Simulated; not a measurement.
**C₃H₁₀ClGaOSi: one molecule under many settings**

Aim: run C₃H₁₀ClGaOSi under a spread of inputs, and see what each costs and gives.

Method: the settings change from run to run; program: unnamed code, Gaussian basis.

1 further run of the same task is left out (it didn't finish).

## Step 1: The molecule

An earlier PBE0-D4 in a triple-zeta def2 set relaxation fixed the geometry.

17 atoms, charge 0, spin multiplicity 1.

Atoms are counted from 1 here; the program's logs count them from 0.

Bond lengths: C1–C2 1.525 Å, C1–H8 1.092 Å, C1–H9 1.095 Å, C1–H10 1.094 Å, C2–C3 1.523 Å, C2–Ga4 1.965 Å, C2–H11 1.098 Å, C3–H12 1.095 Å, C3–H13 1.093 Å, C3–H14 1.092 Å, Ga4–Cl5 2.153 Å, Ga4–O6 1.777 Å, O6–Si7 1.636 Å, Si7–H15 1.487 Å, Si7–H16 1.489 Å, Si7–H17 1.489 Å. Angles: C2–C1–H8 112.3°, C2–C1–H9 110.2°, C2–C1–H10 111.6°, H8–C1–H9 107.9°, H8–C1–H10 107.6°, H9–C1–H10 107.1°, C1–C2–C3 112.7°, C1–C2–Ga4 110.9°, C1–C2–H11 108.4°, C3–C2–Ga4 112.0°, C3–C2–H11 108.6°, Ga4–C2–H11 103.8°, C2–C3–H12 110.3°, C2–C3–H13 111.6°, C2–C3–H14 112.3°, H12–C3–H13 107.2°, H12–C3–H14 107.9°, H13–C3–H14 107.4° and more.

## Step 2: r2SCANh/cc-pVTZ-DK

This run has atoms shaken by 0.03 Å, density fitting with cc-pVTZ-jkfit, a grid of angular degree 23, finite nuclei, high accuracy, the search for lower states set to full.

in.yaml

```yaml
crystal:
  periodic: [false, false, false]
  atoms:
    - {symbol: C, position_ang: [1.292303, -0.900559, 1.338589]}
    - {symbol: C, position_ang: [0.763696, -1.192263, -0.070813]}
    - {symbol: C, position_ang: [1.931004, -1.329676, -1.214809]}
    - {symbol: Ga, position_ang: [-0.522356, 0.283576, -0.628485]}
    - {symbol: Cl, position_ang: [-0.765775, 0.897481, -2.636976]}
    - {symbol: O, position_ang: [-1.539697, 1.056093, 0.537248]}
    - {symbol: Si, position_ang: [-2.756380, 2.189517, 0.486389]}
    - {symbol: H, position_ang: [0.511414, -0.780344, 2.046423]}
    - {symbol: H, position_ang: [1.933688, -1.719121, 1.591390]}
    - {symbol: H, position_ang: [1.872779, 0.032125, 1.312749]}
    - {symbol: H, position_ang: [0.184563, -2.091453, -0.051436]}
    - {symbol: H, position_ang: [2.561960, -2.145606, -0.849277]}
    - {symbol: H, position_ang: [2.458230, -0.428968, -1.151516]}
    - {symbol: H, position_ang: [1.471035, -1.550273, -2.123639]}
    - {symbol: H, position_ang: [-3.245241, 2.384089, 1.812981]}
    - {symbol: H, position_ang: [-3.907087, 1.683465, -0.390698]}
    - {symbol: H, position_ang: [-2.190387, 3.467261, -0.074981]}
basis:
  gaussian: {orbitals: cc-pVTZ-DK, fitting: {mean_field: cc-pVTZ-jkfit}, final_grid: {core_spheres: 8, valence_spheres: 7, degree: 23}, nuclear_model: gaussian}
hamiltonian: {xc: {name: r2SCANh}}
accuracy: high
scf: {lower_state_search: full}
output: {forces: true}
```

On the command line:

```sh
dft run in.yaml --threads 2 --pin off --events-out ev --progress --plain --max-ram 22528MiB --backend cuda --devices 0, --max-vram 18GiB
```

Output:

```text
Functional definition: r2SCANh
  name "r2SCANh"
  cite "Bursch, Neugebauer, Ehlert & Grimme, J. Chem. Phys. 156, 134105 (2022) doi:10.1063/5.0086040"
  cite "Furness, Kaplan, Ning, Perdew & Sun, J. Phys. Chem. Lett. 11, 8208 (2020) doi:10.1021/acs.jpclett.0c02405"
  cite "Furness, Kaplan, Ning, Perdew & Sun, J. Phys. Chem. Lett. 11, 9248 (2020) doi:10.1021/acs.jpclett.0c03077"
  parent r2scan
  parameter a = 0.1
  parameter k0 = 0.174
  parameter k1 = 0.065
  parameter a1 = 4.9479
  exchange = (1 - a)*r2scan_x(k0 = k0, k1 = k1, a1 = a1) + a*exact_x
  correlation = r2scan_c
1065 factors; integrals over basis functions are off by at most 7.4e-1 eV
mean field evaluation 1: about -78658.7878 eV, gradient 8.9e1 eV
mean field evaluation 2: about -78658.7898 eV, gradient 8.9e1 eV
mean field evaluation 4: about -78672.4323 eV, gradient 3.3e1 eV
mean field evaluation 8: about -78674.7030 eV, gradient 3.4e-1 eV
mean field evaluation 16: about -78674.7034 eV, gradient 1.5e-4 eV
mean field -78674.70341382 eV, -2891.2420228285 hartree, gradient 2.9e-8 eV, S^2 0.000000; 0 other end points of the search recorded, 0 dependent functions left out
the calculation of the forces begins
reference -78674.70341516 eV, -2891.2420228777 hartree; 49, 49 occupied and 322, 322 virtual orbitals, 1065 factors
Total energy: -78674.70341516 eV, -2891.2420228777 hartree
Relativity: scalar
Atom 0 at     1.292303    -0.900559     1.338589 Å, force     0.572435     0.601396    -1.735973 eV/Å
Atom 1 at     0.763696    -1.192263    -0.070813 Å, force     0.574906     1.428329    -1.473545 eV/Å
Atom 2 at     1.931004    -1.329676    -1.214809 Å, force    -1.793887    -0.986246     4.117892 eV/Å
Atom 3 at    -0.522356     0.283576    -0.628485 Å, force     1.273340    -1.671388     0.105778 eV/Å
Atom 4 at    -0.765775     0.897481    -2.636976 Å, force    -0.088028     0.249724    -0.541725 eV/Å
Atom 5 at    -1.539697     1.056093     0.537248 Å, force    -1.068322     0.876222     0.725554 eV/Å
Atom 6 at    -2.756380     2.189517     0.486389 Å, force     0.493864    -0.585870    -1.618060 eV/Å
Atom 7 at     0.511414    -0.780344     2.046423 Å, force    -0.684020    -0.031291     0.681513 eV/Å
Atom 8 at     1.933688    -1.719121     1.591390 Å, force     0.511078    -0.395590     0.585128 eV/Å
Atom 9 at     1.872779     0.032125     1.312749 Å, force     0.022079    -0.308600     0.227944 eV/Å
Atom 10 at     0.184563    -2.091453    -0.051436 Å, force    -0.425274    -0.641489    -0.094738 eV/Å
Atom 11 at     2.561960    -2.145606    -0.849277 Å, force     0.093584     0.055443    -0.422724 eV/Å
Atom 12 at     2.458230    -0.428968    -1.151516 Å, force     0.961933     1.257170    -0.553580 eV/Å
Atom 13 at     1.471035    -1.550273    -2.123639 Å, force    -0.343405    -0.161795    -1.584724 eV/Å
Atom 14 at    -3.245241     2.384089     1.812981 Å, force    -0.362666     0.209670     1.046414 eV/Å
Atom 15 at    -3.907087     1.683465    -0.390698 Å, force     0.550553     0.333534     0.392602 eV/Å
Atom 16 at    -2.190387     3.467261    -0.074981 Å, force    -0.288170    -0.229217     0.142244 eV/Å
Dipole moment:     0.280548    -0.305810     0.281503 e Å
```

Wall time 6 s (1 × H100 (card shared with other runs) with 2 threads of AMD EPYC 7R13, shared host); peak host memory 0.95 GiB.

Largest force 4.599 eV/Å, dipole 2.41 D.

## Step 3: PBEsol/def2-SVP

This run has charge +1, multiplicity 2, atoms shaken by 0.03 Å, D3(BJ) with three-body dispersion, relativity set to none, the search for lower states set to off.

in.yaml

```yaml
crystal:
  periodic: [false, false, false]
  atoms:
    - {symbol: C, position_ang: [1.310282, -0.845953, 1.299504]}
    - {symbol: C, position_ang: [0.783918, -1.156033, -0.066316]}
    - {symbol: C, position_ang: [1.894455, -1.324659, -1.117740]}
    - {symbol: Ga, position_ang: [-0.502061, 0.237445, -0.676848]}
    - {symbol: Cl, position_ang: [-0.763508, 0.912146, -2.667486]}
    - {symbol: O, position_ang: [-1.611108, 1.023845, 0.511624]}
    - {symbol: Si, position_ang: [-2.753665, 2.179608, 0.456932]}
    - {symbol: H, position_ang: [0.421522, -0.743231, 2.037184]}
    - {symbol: H, position_ang: [1.934632, -1.674191, 1.712882]}
    - {symbol: H, position_ang: [1.939526, 0.013830, 1.351525]}
    - {symbol: H, position_ang: [0.189348, -2.070513, -0.059346]}
    - {symbol: H, position_ang: [2.518794, -2.133443, -0.839277]}
    - {symbol: H, position_ang: [2.513517, -0.418238, -1.190197]}
    - {symbol: H, position_ang: [1.488704, -1.507108, -2.157649]}
    - {symbol: H, position_ang: [-3.270315, 2.382074, 1.834790]}
    - {symbol: H, position_ang: [-3.918576, 1.699491, -0.359724]}
    - {symbol: H, position_ang: [-2.240288, 3.463396, -0.095623]}
basis:
  gaussian: {orbitals: def2-SVP}
total_charge: 1
magnetization: {spin_polarized: true, initial_magnetization: 1}
hamiltonian: {xc: {name: PBEsol}, dispersion: d3bjatm, pseudopotentials: {relativity: none}}
scf: {lower_state_search: off}
```

On the command line:

```sh
dft run in.yaml --threads 2 --pin off --events-out ev --progress --plain --max-ram 22528MiB --backend cpu
```

Output:

```text
Functional definition: PBEsol
  name "PBEsol"
  cite "Perdew et al., Phys. Rev. Lett. 100, 136406 (2008) doi:10.1103/PhysRevLett.100.136406"
  cite "Perdew, Burke & Ernzerhof, Phys. Rev. Lett. 77, 3865 (1996) doi:10.1103/PhysRevLett.77.3865"
  parent pbesol
  exchange = pbesol_x
  correlation = pbesol_c
these checks for a lower state are left out or cut short: stability, starts, cluster_reference, orbital_swaps, neighbouring_geometries, increment
1943 factors; their error is unknown
mean field evaluation 1: about -77925.1439 eV, gradient 8.2e1 eV
mean field evaluation 2: about -77654.9507 eV, gradient 2.1e2 eV
mean field evaluation 4: about -77938.0310 eV, gradient 6.6e1 eV
mean field evaluation 8: about -77958.0373 eV, gradient 7.0e0 eV
mean field evaluation 16: about -77958.6302 eV, gradient 2.8e0 eV
mean field -77958.62440622 eV, -2864.9266046750 hartree, gradient 3.2e-6 eV, S^2 0.751581; 0 other end points of the search recorded, 0 dependent functions left out
reference -77958.62445551 eV, -2864.9266064866 hartree; 49, 48 occupied and 125, 126 virtual orbitals, 1943 factors
Total energy: -77958.81797284 eV, -2864.9337181171 hartree
Checks for a lower state left out: stability, starts, cluster_reference, orbital_swaps, neighbouring_geometries, increment
```

It took 5.5 s on 2 threads of AMD EPYC 7R13, shared host.

⟨S²⟩ 0.752.

## Step 4: PBE0/x2c-TZVPPall

Set apart from the defaults: finite nuclei, D4 dispersion.

in.yaml

```yaml
crystal:
  periodic: [false, false, false]
  atoms:
    - {symbol: C, position_ang: [1.297987, -0.871262, 1.315500]}
    - {symbol: C, position_ang: [0.774693, -1.151930, -0.089408]}
    - {symbol: C, position_ang: [1.893060, -1.326541, -1.108293]}
    - {symbol: Ga, position_ang: [-0.516999, 0.222040, -0.642473]}
    - {symbol: Cl, position_ang: [-0.783011, 0.895186, -2.669808]}
    - {symbol: O, position_ang: [-1.597781, 1.034451, 0.511095]}
    - {symbol: Si, position_ang: [-2.762850, 2.181264, 0.454016]}
    - {symbol: H, position_ang: [0.491651, -0.753324, 2.042293]}
    - {symbol: H, position_ang: [1.937160, -1.694329, 1.653031]}
    - {symbol: H, position_ang: [1.904004, 0.038701, 1.344116]}
    - {symbol: H, position_ang: [0.179337, -2.073501, -0.060411]}
    - {symbol: H, position_ang: [2.548744, -2.153166, -0.814195]}
    - {symbol: H, position_ang: [2.515160, -0.430114, -1.179923]}
    - {symbol: H, position_ang: [1.512634, -1.540843, -2.109116]}
    - {symbol: H, position_ang: [-3.257915, 2.410430, 1.836872]}
    - {symbol: H, position_ang: [-3.903939, 1.749232, -0.398986]}
    - {symbol: H, position_ang: [-2.231936, 3.463705, -0.084320]}
basis:
  gaussian: {orbitals: x2c-TZVPPall, nuclear_model: gaussian}
hamiltonian: {xc: {name: PBE0}, dispersion: d4}
```

On the command line:

```sh
dft run in.yaml --threads 2 --pin off --events-out ev --progress --plain --max-ram 22528MiB --backend cuda --devices 0, --max-vram 18GiB
```

Output:

```text
Functional definition: PBE0
  name "PBE0"
  cite "Adamo & Barone, J. Chem. Phys. 110, 6158 (1999) doi:10.1063/1.478522"
  cite "Perdew, Burke & Ernzerhof, Phys. Rev. Lett. 77, 3865 (1996) doi:10.1103/PhysRevLett.77.3865"
  parent pbe
  parameter a = 0.25
  parameter kappa = 0.804
  parameter beta = 0.06672455060314922
  exchange = (1 - a)*pbe_x(kappa = kappa, mu = beta*pi^2/3) + a*exact_x
  correlation = pbe_c(beta = beta)
2292 factors; their error is unknown
mean field evaluation 1: about -78644.8629 eV, gradient 8.8e1 eV
mean field evaluation 2: about -78618.1664 eV, gradient 1.4e2 eV
mean field evaluation 4: about -78659.9419 eV, gradient 9.4e0 eV
mean field evaluation 8: about -78660.1143 eV, gradient 1.9e-1 eV
mean field evaluation 16: about -78660.3310 eV, gradient 7.7e-4 eV
mean field -78660.33101767 eV, -2890.7138470120 hartree, gradient 3.5e-5 eV, S^2 0.000000; 0 other end points of the search recorded, 0 dependent functions left out
reference -78660.33106090 eV, -2890.7138486007 hartree; 49, 49 occupied and 347, 347 virtual orbitals, 2292 factors
Total energy: -78660.72302285 eV, -2890.7282529368 hartree
Relativity: scalar
```

It took 6 s on 1 × H100 (card shared with other runs) with 2 threads of AMD EPYC 7R13, shared host; peak host memory 0.94 GiB.

## Step 5: revPBE/def2-TZVPD

Options: density fitting with cc-pVTZ-jkfit, D4 dispersion, the search for lower states set to full.

in.yaml, as its differences from that of step 4:

```diff
@@ -21,3 +21,5 @@
 basis:
-  gaussian: {orbitals: x2c-TZVPPall, nuclear_model: gaussian}
-hamiltonian: {xc: {name: PBE0}, dispersion: d4}
+  gaussian: {orbitals: def2-TZVPD, fitting: {mean_field: cc-pVTZ-jkfit}}
+hamiltonian: {xc: {name: revPBE}, dispersion: d4}
+scf: {lower_state_search: full}
+output: {forces: true}
```

Launched as before.

Output:

```text
Functional definition: revPBE
  name "revPBE"
  cite "Zhang & Yang, Phys. Rev. Lett. 80, 890 (1998) doi:10.1103/PhysRevLett.80.890"
  cite "Perdew, Burke & Ernzerhof, Phys. Rev. Lett. 77, 3865 (1996) doi:10.1103/PhysRevLett.77.3865"
  parameter kappa = 1.245
  parameter beta = 0.06672455060314922
  exchange = pbe_x(kappa = kappa, mu = beta*pi^2/3)
  correlation = pbe_c(beta = beta)
1065 factors; integrals over basis functions are off by at most 7.0e-1 eV
mean field evaluation 1: about -78072.1370 eV, gradient 1.1e2 eV
mean field evaluation 2: about -78072.1366 eV, gradient 1.1e2 eV
mean field evaluation 4: about -78090.4745 eV, gradient 5.1e1 eV
mean field evaluation 8: about -78096.2191 eV, gradient 1.0e0 eV
mean field evaluation 16: about -78096.2222 eV, gradient 1.6e-4 eV
mean field -78096.22215809 eV, -2869.9832287892 hartree, gradient 6.0e-5 eV, S^2 0.000000; 0 other end points of the search recorded, 0 dependent functions left out
the calculation of the forces begins
reference -78096.22225323 eV, -2869.9832322855 hartree; 49, 49 occupied and 335, 335 virtual orbitals, 1065 factors
Total energy: -78097.46793880 eV, -2870.0290103857 hartree
Atom 0 at     1.297987    -0.871262     1.315500 Å, force     0.000788     0.045655     0.098005 eV/Å
Atom 1 at     0.774693    -1.151930    -0.089408 Å, force    -0.021582    -0.053288     0.010561 eV/Å
Atom 2 at     1.893060    -1.326541    -1.108293 Å, force     0.046581     0.010464    -0.094882 eV/Å
Atom 3 at    -0.516999     0.222040    -0.642473 Å, force     0.226329    -0.196645    -0.136637 eV/Å
Atom 4 at    -0.783011     0.895186    -2.669808 Å, force    -0.050306     0.127490    -0.385832 eV/Å
Atom 5 at    -1.597781     1.034451     0.511095 Å, force     0.122271    -0.212268     0.471167 eV/Å
Atom 6 at    -2.762850     2.181264     0.454016 Å, force    -0.348439     0.351406    -0.058538 eV/Å
Atom 7 at     0.491651    -0.753324     2.042293 Å, force    -0.179815     0.024680     0.175089 eV/Å
Atom 8 at     1.937160    -1.694329     1.653031 Å, force     0.151125    -0.196391     0.076130 eV/Å
Atom 9 at     1.904004     0.038701     1.344116 Å, force     0.139761     0.207496     0.007684 eV/Å
Atom 10 at     0.179337    -2.073501    -0.060411 Å, force    -0.152171    -0.207883    -0.000366 eV/Å
Atom 11 at     2.548744    -2.153166    -0.814195 Å, force     0.152309    -0.195908     0.073648 eV/Å
Atom 12 at     2.515160    -0.430114    -1.179923 Å, force     0.142810     0.203490    -0.016918 eV/Å
Atom 13 at     1.512634    -1.540843    -2.109116 Å, force    -0.080545    -0.050638    -0.230537 eV/Å
Atom 14 at    -3.257915     2.410430     1.836872 Å, force    -0.060097     0.024742     0.179056 eV/Å
Atom 15 at    -3.903939     1.749232    -0.398986 Å, force    -0.149084    -0.048647    -0.103327 eV/Å
Atom 16 at    -2.231936     3.463705    -0.084320 Å, force     0.060068     0.166245    -0.064304 eV/Å
Dipole moment:     0.381751    -0.420241     0.243925 e Å
```

It took 6 s on 1 × H100 (card shared with other runs) with 2 threads of AMD EPYC 7R13, shared host.

Largest force 0.531 eV/Å, dipole 2.97 D.

## Step 6: r2SCAN/6-31G*

Options: multiplicity 3, coordinates scaled by 1.25.

in.yaml

```yaml
crystal:
  periodic: [false, false, false]
  atoms:
    - {symbol: C, position_ang: [1.622483, -1.089077, 1.644375]}
    - {symbol: C, position_ang: [0.968366, -1.439912, -0.111760]}
    - {symbol: C, position_ang: [2.366325, -1.658176, -1.385367]}
    - {symbol: Ga, position_ang: [-0.646249, 0.277549, -0.803091]}
    - {symbol: Cl, position_ang: [-0.978763, 1.118982, -3.337260]}
    - {symbol: O, position_ang: [-1.997226, 1.293063, 0.638869]}
    - {symbol: Si, position_ang: [-3.453562, 2.726580, 0.567520]}
    - {symbol: H, position_ang: [0.614564, -0.941655, 2.552866]}
    - {symbol: H, position_ang: [2.421450, -2.117911, 2.066289]}
    - {symbol: H, position_ang: [2.380004, 0.048377, 1.680146]}
    - {symbol: H, position_ang: [0.224171, -2.591876, -0.075514]}
    - {symbol: H, position_ang: [3.185930, -2.691458, -1.017744]}
    - {symbol: H, position_ang: [3.143950, -0.537643, -1.474904]}
    - {symbol: H, position_ang: [1.890793, -1.926054, -2.636395]}
    - {symbol: H, position_ang: [-4.072394, 3.013038, 2.296090]}
    - {symbol: H, position_ang: [-4.879924, 2.186540, -0.498733]}
    - {symbol: H, position_ang: [-2.789919, 4.329632, -0.105400]}
basis:
  gaussian: {orbitals: "6-31G*"}
magnetization: {spin_polarized: true, initial_magnetization: 2}
hamiltonian: {xc: {name: r2SCAN}}
```

On the command line:

```sh
dft run in.yaml --threads 2 --pin off --events-out ev --progress --plain --max-ram 22528MiB --backend cpu
```

Output:

```text
Functional definition: r2SCAN
  name "r2SCAN"
  cite "Furness, Kaplan, Ning, Perdew & Sun, J. Phys. Chem. Lett. 11, 8208 (2020) doi:10.1021/acs.jpclett.0c02405"
  cite "Furness, Kaplan, Ning, Perdew & Sun, J. Phys. Chem. Lett. 11, 9248 (2020) doi:10.1021/acs.jpclett.0c03077"
  parent r2scan
  parameter k0 = 0.174
  parameter k1 = 0.065
  parameter a1 = 4.9479
  exchange = r2scan_x(k0 = k0, k1 = k1, a1 = a1)
  correlation = r2scan_c
1905 factors; their error is unknown
mean field evaluation 1: about -78061.4433 eV, gradient 5.1e1 eV
mean field evaluation 2: about -77898.8820 eV, gradient 1.3e2 eV
mean field evaluation 4: about -78069.5020 eV, gradient 2.3e1 eV
mean field evaluation 8: about -78072.4295 eV, gradient 1.2e1 eV
mean field evaluation 16: about -78072.8109 eV, gradient 6.9e0 eV
mean field evaluation 32: about -78073.1402 eV, gradient 9.7e-4 eV
mean field evaluation 64: about -78073.1113 eV, gradient 6.1e-1 eV
mean field evaluation 96: about -78072.8845 eV, gradient 3.0e0 eV
mean field evaluation 128: about -78073.1388 eV, gradient 8.8e-2 eV
mean field -78073.14020335 eV, -2869.1349825982 hartree, gradient 7.0e-6 eV, S^2 2.016732; 10 other end points of the search recorded, 0 dependent functions left out
reference -78073.14022322 eV, -2869.1349833282 hartree; 50, 48 occupied and 103, 105 virtual orbitals, 1905 factors
Total energy: -78073.14022322 eV, -2869.1349833282 hartree
```

Run time: 90 s. Hardware: 2 threads of AMD EPYC 7R13, shared host.

⟨S²⟩ 2.017.

## Step 7: RPA/pcseg-2

Set apart from the defaults: charge +1, multiplicity 2, density fitting with cc-pVTZ-jkfit.

in.yaml

```yaml
crystal:
  periodic: [false, false, false]
  atoms:
    - {symbol: C, position_ang: [1.297987, -0.871262, 1.315500]}
    - {symbol: C, position_ang: [0.774693, -1.151930, -0.089408]}
    - {symbol: C, position_ang: [1.893060, -1.326541, -1.108293]}
    - {symbol: Ga, position_ang: [-0.516999, 0.222040, -0.642473]}
    - {symbol: Cl, position_ang: [-0.783011, 0.895186, -2.669808]}
    - {symbol: O, position_ang: [-1.597781, 1.034451, 0.511095]}
    - {symbol: Si, position_ang: [-2.762850, 2.181264, 0.454016]}
    - {symbol: H, position_ang: [0.491651, -0.753324, 2.042293]}
    - {symbol: H, position_ang: [1.937160, -1.694329, 1.653031]}
    - {symbol: H, position_ang: [1.904004, 0.038701, 1.344116]}
    - {symbol: H, position_ang: [0.179337, -2.073501, -0.060411]}
    - {symbol: H, position_ang: [2.548744, -2.153166, -0.814195]}
    - {symbol: H, position_ang: [2.515160, -0.430114, -1.179923]}
    - {symbol: H, position_ang: [1.512634, -1.540843, -2.109116]}
    - {symbol: H, position_ang: [-3.257915, 2.410430, 1.836872]}
    - {symbol: H, position_ang: [-3.903939, 1.749232, -0.398986]}
    - {symbol: H, position_ang: [-2.231936, 3.463705, -0.084320]}
basis:
  gaussian: {orbitals: pcseg-2, fitting: {mean_field: cc-pVTZ-jkfit}}
total_charge: 1
magnetization: {spin_polarized: true, initial_magnetization: 1}
hamiltonian: {xc: {name: HSE06}}
correlation: {method: rpa}
```

On the command line:

```sh
dft run in.yaml --threads 2 --pin off --events-out ev --progress --plain --max-ram 22528MiB --backend cuda --devices 0, --max-vram 18GiB
```

Output:

```text
Functional definition: HSE06
  name "HSE06"
  cite "Heyd, Scuseria & Ernzerhof, J. Chem. Phys. 118, 8207 (2003) doi:10.1063/1.1564060"
  cite "Krukau, Vydrov, Izmaylov & Scuseria, J. Chem. Phys. 125, 224106 (2006) doi:10.1063/1.2404663"
  cite "Heyd & Scuseria, J. Chem. Phys. 120, 7274 (2004) doi:10.1063/1.1668634"
  cite "Ernzerhof & Perdew, J. Chem. Phys. 109, 3313 (1998) doi:10.1063/1.476928"
  cite "Perdew, Burke & Ernzerhof, Phys. Rev. Lett. 77, 3865 (1996) doi:10.1103/PhysRevLett.77.3865"
  parent pbe
  parameter a = 0.25
  parameter omega = 0.11/bohr
  # The whole range is PBE's own exchange, as in plane waves. The composition of these papers is wPBEh.
  exchange = pbe_x - a*pbe_x_sr(omega) + a*exact_x_sr(omega)
  correlation = pbe_c
1065 factors; integrals over basis functions are off by at most 9.4e-1 eV
1065 factors; integrals over basis functions are off by at most 1.9e-7 eV
mean field evaluation 1: about -78045.6535 eV, gradient 8.2e1 eV
mean field evaluation 2: about -78045.6522 eV, gradient 8.2e1 eV
mean field evaluation 4: about -78070.3312 eV, gradient 2.7e1 eV
mean field evaluation 8: about -78073.9021 eV, gradient 1.3e1 eV
mean field evaluation 16: about -78076.1110 eV, gradient 5.1e-1 eV
mean field evaluation 32: about -78076.1187 eV, gradient 1.5e-6 eV
mean field evaluation 64: about -78076.0955 eV, gradient 7.2e-1 eV
mean field evaluation 96: about -78075.8431 eV, gradient 3.6e0 eV
mean field -78076.11871617 eV, -2869.2444409253 hartree, gradient 1.7e-6 eV, S^2 0.756243; 9 other end points of the search recorded, 0 dependent functions left out
23 core orbitals not correlated: weight in the atoms' cores, before any rotation towards them, 1.000 or more for the frozen orbitals, at most 0.000 for the correlated occupied ones
reference -77981.98865715 eV, -2865.7852250600 hartree; 26, 25 occupied and 322, 323 virtual orbitals, 1065 factors
Total energy: -78033.20719337 eV, -2867.6674715486 hartree
```

Wall time 80 s (1 × H100 (card shared with other runs) with 2 threads of AMD EPYC 7R13, shared host); peak host memory 1.9 GiB.

⟨S²⟩ 0.756.

(Continued in part 2 of 2.)
